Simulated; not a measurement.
# The Lu-Tl system: small convex hull in Python

The task is a small convex hull, for the Lu-Tl system.

All numbers are computed with an electronic-structure code, driven from Python. Level of theory: DFT r2SCAN, plane waves, PAW.

## Step 1: The structure

LuTl P4/mmm: Symmetry: P4/mmm, No. 123, tetragonal system. Conventional cell: a = 3.595 Å, b = 3.595 Å, c = 3.942 Å, α = 90.00°, β = 90.00°, γ = 90.00°. Lu (site symmetry 4/mmm) has 8 Tl at 3.22 Å and 4 Lu at 3.59 Å as nearest neighbours. Tl (site symmetry 4/mmm) is surrounded by 8 Lu at 3.22 Å and 4 Tl at 3.59 Å.

LuTl3 Pm-3m: The structure is cubic, space group Pm-3m (No. 221). The conventional cell has a = 4.638 Å, b = 4.638 Å, c = 4.638 Å, α = 90.00°, β = 90.00°, γ = 90.00°. Lu (site symmetry m-3m) is surrounded by 12 Tl at 3.28 Å. Around Tl (site symmetry 4/mmm) lie 4 Lu at 3.28 Å and 8 Tl at 3.28 Å.

Lu P6_3/mmc: It takes space group P6_3/mmc (No. 194, hexagonal). The conventional cell has a = 3.503 Å, b = 3.503 Å, c = 5.551 Å, α = 90.00°, β = 90.00°, γ = 120.00°. Around Lu (site symmetry -6m2) lie 12 Lu at 3.43 to 3.50 Å.

Tl P6_3/mmc: It takes space group P6_3/mmc (No. 194, hexagonal). Conventional cell: a = 3.456 Å, b = 3.456 Å, c = 5.525 Å, α = 90.00°, β = 90.00°, γ = 120.00°. Tl (site symmetry -6m2) is surrounded by 12 Tl at 3.41 to 3.46 Å.

The script reads lutl_lutl_p4_mmm.vasp:

```text
LuTl
1.0
   3.59487201    0.00000000    0.00000000
   0.00000000    3.59487201    0.00000000
   0.00000000    0.00000000    3.94150676
Lu Tl
1 1
Direct
   0.00000000    0.00000000    0.00000000
   0.50000000    0.50000000    0.50000000
```

lutl_lutl3_pm_3m.vasp, read by the script:

```text
LuTl3
1.0
   4.63800000    0.00000000    0.00000000
   0.00000000    4.63800000    0.00000000
   0.00000000    0.00000000    4.63800000
Lu Tl
1 3
Direct
   0.00000000    0.00000000    0.00000000
   0.00000000    0.50000000    0.50000000
   0.50000000    0.00000000    0.50000000
   0.50000000    0.50000000    0.00000000
```

lutl_lu.cif, read by the script:

```cif
data_Lu
_cell_length_a 3.503100
_cell_length_b 3.503100
_cell_length_c 5.550900
_cell_angle_alpha 90.00000
_cell_angle_beta 90.00000
_cell_angle_gamma 120.00000
_symmetry_space_group_name_H-M 'P 1'
_symmetry_Int_Tables_number 1
loop_
_symmetry_equiv_pos_as_xyz
'x, y, z'
loop_
_atom_site_label
_atom_site_type_symbol
_atom_site_fract_x
_atom_site_fract_y
_atom_site_fract_z
Lu1 Lu    0.333333    0.666667    0.250000
Lu2 Lu    0.666667    0.333333    0.750000
```

The script reads lutl_tl.extxyz:

```xyz
2
Lattice="3.456 0.0 0.0 -1.728 2.9929838 0.0 0.0 0.0 5.525" Properties=species:S:1:pos:R:3 pbc="T T T"
Tl   -0.00000000    1.99532253    1.38125000
Tl    1.72800000    0.99766127    4.14375000
```

## Step 2: The script

lutl_hull.py

```python
"""Convex hull of a few Lu-Tl phases, after relaxing atoms and volume at fixed cell shape."""

from collections import Counter
import warnings

import dft as az
from ase.io import read
import matplotlib.pyplot as plt
from pymatgen.analysis.phase_diagram import PDEntry, PhaseDiagram
from pymatgen.core import Composition
from tabulate import tabulate

CUTOFF = 550
KSPACING = 0.33
SMEARING = "cold"
SIGMA = 0.1


def ground_state(name, crystal):
    calc = crystal.calculation()
    calc = calc.functional(az.Functional.R2SCAN).basis(CUTOFF)
    calc = calc.kpoints(spacing=KSPACING)
    calc = calc.occupations(SMEARING, width=SIGMA)
    calc = calc.relax(force_tolerance=0.03, max_steps=40, fix_cell=["shape"])
    return calc.run()


def counts(outcome):
    return Counter(site.symbol for site in outcome.lattice.sites)


def main() -> None:
    warnings.simplefilter("ignore", az.DeckWarning)

    phases = {}
    atoms = read("lutl_lutl_p4_mmm.vasp", format="vasp")
    lutl_p4_mmm = az.Crystal.from_ase(atoms)
    phases["LuTl P4/mmm"] = lutl_p4_mmm
    atoms = read("lutl_lutl3_pm_3m.vasp", format="vasp")
    lutl3_pm_3m = az.Crystal.from_ase(atoms)
    phases["LuTl3 Pm-3m"] = lutl3_pm_3m
    atoms = read("lutl_lu.cif")
    lu = az.Crystal.from_ase(atoms)
    phases["Lu"] = lu
    tl = az.Crystal.from_extxyz("lutl_tl.extxyz")
    phases["Tl"] = tl

    done = {}
    for name, crystal in phases.items():
        done[name] = ground_state(name, crystal)
        print(f"{name}: {done[name].report['energy_sigma0_ev']:.4f} eV, {len(done[name].lattice.sites)} atoms")

    entries = [PDEntry(Composition(dict(counts(o))), o.report["energy_sigma0_ev"], name=name) for name, o in done.items()]
    diagram = PhaseDiagram(entries)
    rows = [(e.name, e.composition.get_atomic_fraction("Tl"), diagram.get_form_energy_per_atom(e), diagram.get_e_above_hull(e)) for e in entries]
    rows.sort(key=lambda row: row[1])
    print(tabulate(rows, headers=["phase", "x(Tl)", "E_form (eV/atom)", "above hull (eV/atom)"], floatfmt=".4f", tablefmt="simple"))
    print("on the hull of these phases:", ", ".join(row[0] for row in rows if row[3] < 1e-6))
    stable = [row for row in rows if row[3] < 1e-6]
    plt.figure(figsize=(4.5, 3.2))
    plt.plot([row[1] for row in stable], [row[2] for row in stable], "k-o")
    plt.plot([row[1] for row in rows], [row[2] for row in rows], "r.")
    plt.xlabel("fraction of Tl")
    plt.ylabel("formation energy (eV/atom)")
    plt.tight_layout()
    plt.savefig("hull.png", dpi=100)


if __name__ == "__main__":
    main()
```

## Step 3: The calls as engine input

The package turns the script's settings into the engine's input (first run):

```yaml
crystal:
  lattice:
    - [3.59487201, 0.0, 0.0]
    - [0.0, 3.59487201, 0.0]
    - [0.0, 0.0, 3.94150676]
  atoms:
    - { symbol: Lu, position: [0.0, 0.0, 0.0] }
    - { symbol: Tl, position: [0.5, 0.5, 0.5] }
basis:
  ecutwfc: 550.0
kpoints:
  mp_grid:
    kspacing: 0.33
hamiltonian:
  xc: r2scan
scf:
  occupations:
    method: cold
    width: 0.1
relax:
  f_tol: 0.03
  max_steps: 40
  cell:
    fix: [shape]
```

## Step 4: The run

The run is started by

```bash
$ python lutl_hull.py
```

Log:

```text
LuTl P4/mmm: -26202.8954 eV, 2 atoms
LuTl3 Pm-3m: -49120.1929 eV, 4 atoms
Lu: -29487.4036 eV, 2 atoms
Tl: -22917.0971 eV, 2 atoms
phase          x(Tl)    E_form (eV/atom)    above hull (eV/atom)
-----------  -------  ------------------  ----------------------
Lu            0.0000              0.0000                  0.0000
LuTl P4/mmm   0.5000             -0.3225                  0.0000
LuTl3 Pm-3m   0.7500             -0.2114                  0.0000
Tl            1.0000              0.0000                  0.0000
on the hull of these phases: Lu, LuTl P4/mmm, LuTl3 Pm-3m, Tl
```

Run time: 84 s. Hardware: 1 thread of Arm Neoverse V2, shared host; peak memory 0.79 GiB.

Lines on the test bed's own set-up are left out of the output.

## Step 5: The runs side by side

The 4 runs, in the order started:

| run | system | space group at the end | energy (eV/atom) | from the elements (meV/atom) | final volume (Å³/atom) | pressure (GPa) | SCF cycles in all | CPU time (s) |
| --- | --- | --- | --- | --- | --- | --- | --- | --- |
| 1 | LuTl (2 atoms) | P4/mmm | -13101.4477 | -322.5 | 25.70 | 0.00 | 27 | 20 |
| 2 | LuTl3 (4 atoms) | Pm-3m | -12280.0482 | -211.4 | 25.86 | 0.00 | 36 | 26 |
| 3 | Lu (2 atoms) | P6_3/mmc | -14743.7018 | 0.0 | 28.82 | -0.01 | 26 | 23 |
| 4 | Tl (2 atoms) | P6_3/mmc | -11458.5485 | 0.0 | 30.12 | 0.02 | 22 | 12 |

Energies are extrapolated to zero smearing width, as in the script. Totals carry meaning only in balanced differences at one level of theory.

## Step 6: How the relaxation of run 2 went

Relaxation path:

```csv
step,energy from step 1 (eV/cell),largest force component (eV/Å),pressure (GPa),volume (Å³)
1,0.0000,0.0000,2.22,99.77
2,-0.0180,0.0000,-1.01,105.40
3,-0.0244,0.0000,-0.08,103.58
4,-0.0244,0.0000,0.00,103.43
5,-0.0245,0.0000,0.00,103.43
```

Step 1 is the start. Step 5 repeats the geometry before it on a plane-wave basis chosen anew for that cell, so its energy need not be comparable with the rows above.

|  | before | after | change |
| --- | --- | --- | --- |
| a (Å) | 4.638 | 4.694 | +1.2 % |
| b (Å) | 4.638 | 4.694 | +1.2 % |
| c (Å) | 4.638 | 4.694 | +1.2 % |
| volume (Å³/atom) | 24.94 | 25.86 | +3.7 % |
| shortest distance (Å) | 3.280 | 3.319 | +1.2 % |
| space group (0.01 Å) | Pm-3m | Pm-3m | same |

The run keeps the 48 symmetry operations of the start, so it could not have lowered the symmetry.

## Step 7: How the relaxation of run 4 went

Relaxation path:

```
step  energy from step 1 (eV/cell)  largest force component (eV/Å)  pressure (GPa)  volume (Å³)
   1                        0.0000                          0.0000            1.97        57.15
   2                       -0.0180                          0.0000            0.20        59.92
   3                       -0.0182                          0.0000            0.02        60.25
   4                       -0.0182                          0.0000            0.02        60.25
```

Step 1 is the start. Step 4 repeats the geometry before it on a plane-wave basis chosen anew for that cell, so its energy need not be comparable with the rows above.

|  | before | after | change |
| --- | --- | --- | --- |
| a (Å) | 3.456 | 3.517 | +1.8 % |
| b (Å) | 3.456 | 3.517 | +1.8 % |
| c (Å) | 5.525 | 5.623 | +1.8 % |
| volume (Å³/atom) | 28.57 | 30.12 | +5.4 % |
| shortest distance (Å) | 3.408 | 3.468 | +1.8 % |
| space group (0.01 Å) | P6_3/mmc | P6_3/mmc | same |

The run keeps the 24 symmetry operations of the start, so it could not have lowered the symmetry.

## Step 8: Results

| quantity | value |
| --- | --- |
| on the hull of these phases | Lu, LuTl P4/mmm, LuTl3 Pm-3m, Tl |
| runs compared | 4 |
| energy of LuTl (run 1) from the elements | -323 meV/atom |
| energy of LuTl3 (run 2) from the elements | -211 meV/atom |

Among these few phases the hull runs through Lu, LuTl P4/mmm, LuTl3 Pm-3m, Tl; other phases, not tried, may lie lower. LuTl lies 323 meV/atom below its elements, the most of the cells tried. In run 2, the volume grew by 3.7 % over 3 moves, and the space group stayed Pm-3m. In run 4, over 2 moves the cell grew by 5.4 % in volume, and the space group stayed P6_3/mmc. Caveats:
- For the metals among these cells the mesh is coarse, so their volumes and pressures are rough.
- Atoms and volume are relaxed with the cell's shape held, which in cells of lower than cubic symmetry can hide stresses and shift volumes.
- Spin-orbit coupling, which matters for elements this heavy, is left out.
- Differences under about 40 meV an atom lie within the error of mesh and functional, so such verdicts may flip; only the cells listed enter the hull. Whether this is the phase that is stable at ambient conditions was not tested.
